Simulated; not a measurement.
# SnSb: stress in a strained cell

Aim: deform SnSb (equal xx and yy strain of +2 %) and compute stress, forces and field gradients with LAPW, PAW and all-electron datasets made for the crystal.

Program: an electronic-structure code. Level of theory: DFT LDA, scalar-relativistic. These are calculated values, not measurements.

## 1. The structure to begin with

The structure is trigonal, space group R-3m (No. 166). The conventional cell has a = 4.307 Å, b = 4.307 Å, c = 10.721 Å, α = 90.00°, β = 90.00°, γ = 120.00°. Sn (site symmetry -3m) is surrounded by 6 Sb at 3.06 Å. Sb (site symmetry -3m) has 6 Sn at 3.06 Å as nearest neighbours.

Structure file:

```
CELL_PARAMETERS angstrom
2.15341 1.24327 3.57375
-2.15341 1.24327 3.57375
0.00000 -2.48655 3.57375
ATOMIC_POSITIONS crystal
Sn 0.00000 0.00000 0.00000
Sb 0.50000 0.50000 0.50000
```

Atoms are numbered in the order of the input: Sn1, Sb2.

## 2. The deformed structure

Space group R-3m before, R-3m after.

## 3. LAPW, all electrons

Input file input.yaml:

```yaml
crystal:
  lattice:
    - [2.1964822076, 1.2681395938, 3.5737475825]
    - [-2.1964822076, 1.2681395938, 3.5737475825]
    - [0.0, -2.5362791876, 3.5737475825]
  atoms:
    - { symbol: Sn, position: [0.0, 0.0, 0.0] }
    - { symbol: Sb, position: [0.5, 0.5, 0.5] }
kpoints:
  mp_grid: { grid: [12, 12, 12] }
  band_path:
    path:
      - [0.0, 0.0, 0.0]
      - [0.5, 0.5, 0.5]
      - [0.7493882787, 0.2506117213, 0.5]
      - [0.5, -0.2506117214, 0.2506117213]
      - [0.5, 0.0, 0.0]
      - [0.0, 0.0, 0.0]
      - [0.3753058607, -0.3753058607, 0.0]
      - [0.6246941393, 0.0, 0.3753058607]
      - [0.5, 0.0, 0.5]
    npoints: 5
scf:
  occupations: { method: fermi_dirac, width: 0.05 }
hamiltonian:
  xc: lda
  pseudopotentials: { kind: all_electron, lapw: { basis_error: 0.0005 } }
output:
  forces: true
  stress: true
  eigenvalues: true
```

Run with:

```sh
$ dft run input.yaml --threads 1 --pin off --max-ram 3072MiB --backend cpu --events-out ev --progress --plain --runs-dir out
```

The log of the run, cut to the lines that bear on the results:

```text
LAPW: plane waves up to 7.469 Å⁻¹, error target 5.0e-4 eV per atom; small_component_spin mean_spin; Sn in spheres of 1.557 Å, 22 of its electrons in bands, Dirac shells []; Sb in spheres of 1.545 Å, 23 of its electrons in bands, Dirac shells []
[...]
Pseudopotentials: kind: all_electron
Pseudopotential: Sn, LAPW, valence charge 22, Koelling and Harmon's equation, gaussian nucleus
Pseudopotential: Sb, LAPW, valence charge 23, Koelling and Harmon's equation, gaussian nucleus
Functional definition: SPW92
[...]
Crystal: 2 atoms, lattice volume = 59.727 Å³
Basis set: ecut = 212.53011342146138 eV, 411 PW (Γ), exchange–correlation at level 2
Bands: 27, of which v1, the nominal top of the filled ones, is band 23 counted from 1 (22 counted from 0)
Symmetry: 12 space group operations
Space group: R-3m (ITA 166), of the structure as read, at distance tolerance 3.9e-5 Å
k-points: 189 of 1728
[...]
SCF iter   1: F=—  HF=-344164.634138 eV  |F-HF|=—  |Δ(HF+E_count)|=         —  Δρ=1.01e-2  dr2=7.52e-2  ethr=1.66e-4  ⟨swp⟩=3.0  Hψ=33860  notcnv=0
[...]
SCF iter   7: F=-344164.601942 eV  HF=-344164.601942 eV  |F-HF|=2.10e-9  |Δ(HF+E_count)|=   2.63e-7  Δρ=2.81e-6  dr2=4.85e-9  ethr=2.05e-10  ⟨swp⟩=2.0  Hψ=15453  notcnv=0
[...]
NSCF: frozen V_eff on 41 k-points
SCF converged after 7 iterations
Free energy (F): -344164.601942 eV
[...]
E sigma→0 (E₀):  -344164.596710 eV
Entropy (-TS):   -0.010464 eV (-5.232 meV/atom)
Fermi energy:    11.890602 eV
[...]
--- Forces (eV/Å), atoms counted from 1 ---
  atom   1  Sn     0.00000000     0.00000000     0.00000000
  atom   2  Sb     0.00000000     0.00000000     0.00000000
[...]
--- Stress (GPa, compression-positive) ---
       -4.213432       0.000000       0.000000
        0.000000      -4.213432      -0.000000
        0.000000      -0.000000      -4.134878
  P = ⅓ Tr σ = -4.1872 GPa (-41.872 kbar)
--- Band table (eV; the first three rows and the last of 189) ---
[...]
```

Run time: 60 s. Hardware: 1 thread of Arm Neoverse V2, shared host; peak memory 0.81 GiB.

Result: pressure -4.19 GPa; no gap.

## 4. Frozen-core PAW

Input file input.yaml:

```yaml
crystal:
  lattice:
    - [2.1964822076, 1.2681395938, 3.5737475825]
    - [-2.1964822076, 1.2681395938, 3.5737475825]
    - [0.0, -2.5362791876, 3.5737475825]
  atoms:
    - { symbol: Sn, position: [0.0, 0.0, 0.0] }
    - { symbol: Sb, position: [0.5, 0.5, 0.5] }
kpoints:
  mp_grid: { grid: [12, 12, 12] }
scf:
  occupations: { method: fermi_dirac, width: 0.05 }
hamiltonian:
  xc: lda
  pseudopotentials: { kind: paw }
output:
  forces: true
  stress: true
  eigenvalues: true
  efg: { contact_densities: true }
```

Run with:

```sh
$ dft run input.yaml --threads 1 --pin off --max-ram 3072MiB --backend cpu --events-out ev --progress --plain --runs-dir out
```

The log of the run, cut to the lines that bear on the results:

```text
Sn, Sb: output.efg is read without spin–orbit coupling, which moves field gradients at and beside such atoms by some per cent and up to a factor of two; PAW files take it under magnetization.noncollinear and magnetization.spin_orbit
[...]
Pseudopotentials: kind: paw
Pseudopotential: Sn, paw, valence charge 14, recommended cutoff 420 eV (normal)
Pseudopotential: Sb, paw, valence charge 15, recommended cutoff 420 eV (normal)
Functional definition: SPW92
[...]
Crystal: 2 atoms, lattice volume = 59.727 Å³
Basis set: ecut = 420 eV, 1211 PW (Γ)
Bands: 19, of which v1, the nominal top of the filled ones, is band 15 counted from 1 (14 counted from 0)
Symmetry: 12 space group operations
Space group: R-3m (ITA 166), of the structure as read, at distance tolerance 3.9e-5 Å
k-points: 189 of 1728
[...]
  atom   1  Sn     0.00000000     0.00000000     0.00000000
  atom   2  Sb     0.00000000     0.00000000     0.00000000
[...]
--- Stress (GPa, compression-positive) ---
       -4.233252      -0.000000       0.000000
        0.000000      -4.233252      -0.000000
        0.000000      -0.000000      -4.154690
  P = ⅓ Tr σ = -4.2071 GPa (-42.071 kbar)
--- PAW observables at the nuclei: V_zz in 10²¹ V/m², potentials from the cell's mean, atoms counted from 1 ---
  atom   1  Sn V_zz =    +0.043645   η = 0.0000   by run symmetry: allowed
            electrostatic potential = -8172.680777 V   contact ρ = 1231492.899697 e/Å³
  atom   2  Sb V_zz =    -0.089340   η = 0.0000   by run symmetry: allowed
            electrostatic potential = -8409.496179 V   contact ρ = 1344766.407717 e/Å³
--- Band table (eV; the first three rows and the last of 189) ---
  k-point 0: bands = ["-19.4360", "-19.4360", "-19.4240", "-19.4240", "-19.4237", "-12.1000", "-12.1000", "-12.0891", "-12.0890", "-12.0890", "-2.2964", "6.3523", "8.4421", "8.4421", "8.4835", "13.5875", "13.6020", "13.6020", "14.7187"]
[...]
```

It took 11 s on 1 thread of Arm Neoverse V2, shared host; peak memory 0.49 GiB.

In short: pressure -4.21 GPa; no gap; Vzz Sn1 0.04 (η = 0.00), Sb2 -0.09 (η = 0.00) (10²¹ V/m²).

## 5. All-electron PAW on datasets made for the crystal

input.yaml, as its differences from that of step 4:

```diff
@@ -14,3 +14,3 @@
   xc: lda
-  pseudopotentials: { kind: paw }
+  pseudopotentials: { kind: all_electron, datasets: crystal }
 output:
```

Run with:

```sh
$ dft run input.yaml --threads 1 --pin off --max-ram 3072MiB --backend cpu --events-out ev --progress --plain --runs-dir out
```

The log of the run, cut to the lines that bear on the results:

```text
[...]
Sn, Sb: output.efg is read without spin–orbit coupling, which moves field gradients at and beside such atoms by some per cent and up to a factor of two; PAW files take it under magnetization.noncollinear and magnetization.spin_orbit
[...]
Pseudopotentials: kind: all_electron
Pseudopotential: Sn, paw, valence charge 14, recommended cutoff 240 eV (normal), Koelling and Harmon's equation, gaussian nucleus
Pseudopotential: Sb, paw, valence charge 15, recommended cutoff 240 eV (normal), Koelling and Harmon's equation, gaussian nucleus
Functional definition: SPW92
[...]
Crystal: 2 atoms, lattice volume = 59.727 Å³
Basis set: ecut = 240 eV, 531 PW (Γ)
Bands: 19, of which v1, the nominal top of the filled ones, is band 15 counted from 1 (14 counted from 0)
Symmetry: 12 space group operations
Space group: R-3m (ITA 166), of the structure as read, at distance tolerance 3.9e-5 Å
[...]
  atom   1  Sn     0.00000000     0.00000000     0.00000000
  atom   2  Sb     0.00000000     0.00000000     0.00000000
[...]
--- Stress (GPa, compression-positive) ---
       -4.213944      -0.000000       0.000000
        0.000000      -4.213944      -0.000000
        0.000000      -0.000000      -4.135378
  P = ⅓ Tr σ = -4.1878 GPa (-41.878 kbar)
--- PAW observables at the nuclei: V_zz in 10²¹ V/m², potentials from the cell's mean, atoms counted from 1 ---
  atom   1  Sn V_zz =    +0.045558   η = 0.0000   by run symmetry: allowed
            electrostatic potential = -8168.666695 V   contact ρ = 1231375.539101 e/Å³
  atom   2  Sb V_zz =    -0.088273   η = 0.0000   by run symmetry: allowed
            electrostatic potential = -8405.406923 V   contact ρ = 1344618.782933 e/Å³
--- Band table (eV; the first three rows and the last of 189) ---
  k-point 0: bands = ["-16.7382", "-16.7382", "-16.7258", "-16.7258", "-16.7256", "-9.4094", "-9.4094", "-9.3979", "-9.3978", "-9.3978", "0.3797", "9.0309", "11.1175", "11.1175", "11.1589", "16.2618", "16.2763"]
[...]
```

It took 25 s on 1 thread of Arm Neoverse V2, shared host; peak memory 0.71 GiB.

In short: pressure -4.19 GPa; no gap; Vzz Sn1 0.05 (η = 0.00), Sb2 -0.09 (η = 0.00) (10²¹ V/m²).

## 6. Stress and forces compared

Stress (GPa, compression positive):

| method | xx | yy | zz | yz | xz | xy |
| --- | --- | --- | --- | --- | --- | --- |
| LAPW | -4.21 | -4.21 | -4.13 | 0.00 | 0.00 | 0.00 |
| PAW | -4.23 | -4.23 | -4.15 | 0.00 | 0.00 | 0.00 |
| crystal datasets | -4.21 | -4.21 | -4.14 | 0.00 | 0.00 | 0.00 |

| method | pressure (GPa) | Vzz Sn1 (10²¹ V/m²) | Vzz Sb2 (10²¹ V/m²) | SCF cycles, all passes |
| --- | --- | --- | --- | --- |
| LAPW | -4.19 | – | – | 7 |
| PAW | -4.21 | 0.04 | -0.09 | 6 |
| crystal datasets | -4.19 | 0.05 | -0.09 | 8 |

## 7. Results

| quantity | value |
| --- | --- |
| pressure | LAPW -4.19, PAW -4.21, crystal datasets -4.19 GPa |
| largest shear or deviatoric stress (LAPW) | 0.05 GPa |

In words: The largest part of the stress beyond the pressure is 0.05 GPa in size, in the zz component; the atoms are carried along and not relaxed. No run of the undeformed cell stands beside it, so the pressure holds what the given cell had before the change. PAW: stress within 0.02 GPa of LAPW. Crystal datasets: stress within 0.01 GPa of LAPW. Spin-orbit coupling is left out, though the cell holds Sb; in elements this heavy it can shift bands and gaps by tenths of an eV.
